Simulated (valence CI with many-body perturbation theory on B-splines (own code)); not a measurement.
# Levels and ionisation energy of Np⁸⁰⁺

What does CI with core correlation give for the spectrum of Np⁸⁰⁺? Levels and ionisation energy come from one run, set against NIST.

The numbers are computed with an in-house CI+MBPT code version 3 (configuration interaction of the valence electrons, many-body perturbation theory for a frozen closed Dirac-Fock core, no-pair Dirac Hamiltonian, B-spline basis), except any that are marked as measured or tabulated.

### 1 What is computed

```
element                                      : neptunium (Z = 93, A = 237)
charge                                       : +80
frozen core                                  : [Ne]
start configuration of the valence electrons : 3s2 3p1
nuclear rms radius                           : 5.7436 fm
```

### 2 The calculation

Settings, as recorded:

```ini
atom Np  Z=93  mass_number=237  rms_radius_fm=5.7436
core [Ne]
valence 3s2 3p1
avg = 1
basis = L
breit = 1
cap = 40000
capref = 1200
cscale = 1
de = 0.0
dress = 0
eps = 2e-08
h = 0.27
hh = 1
l2 = 3
lcore = 6
maxit = 60
n2 = 5
natural = 1
nlev = 60
nno = [7, 7, 6, 5, 4, 2, 1]
nroot = 26
nsp = [4, 4, 3, 2, 1, 0, 0]
pt2 = 1
qed = 1
rpa = 1
s1 = 1
s2 = 1
s3 = 1
screen = 1
tol = 2e-05
```

Run with:

```console
$ python run_cv.py task.json out
```

task.json holds these settings.

What does the calculation give? Wanted: for each run, computed; tabulated.

As calculated:

```
                                  quantity                  computed                               tabulated
                              lowest level            3s2 3p ²P° 1/2                               3p ²P°1/2
                          first excitation  3s 3p2 ⁴P 1/2, 247.61 eV                                       -
        ionisation energy, to 3s2 ¹S J = 0                  11930 eV  11930 ± 150 eV (tabulated theoretical)
 dipole polarisability of the lowest level           0.0008003 bohr³                                       -
no level missing from the run's list below                 3558.9 eV                                       -
```

The ionisation energy is 0.2 eV (0.00 %) below the NIST entry, whose uncertainty is 150 eV. Of the added terms Breit moves the ionisation energy most, by -23.9 eV. The lowest level is 100 % 3s2 3p. Cautions: by estimate large intervals hold to a few tenths of a per cent, small ones and the rates on them less well.

Timing: the calculation behind this took 92 s of wall time on one thread of Arm Neoverse V1. The host was shared with other jobs, which can slow a run.
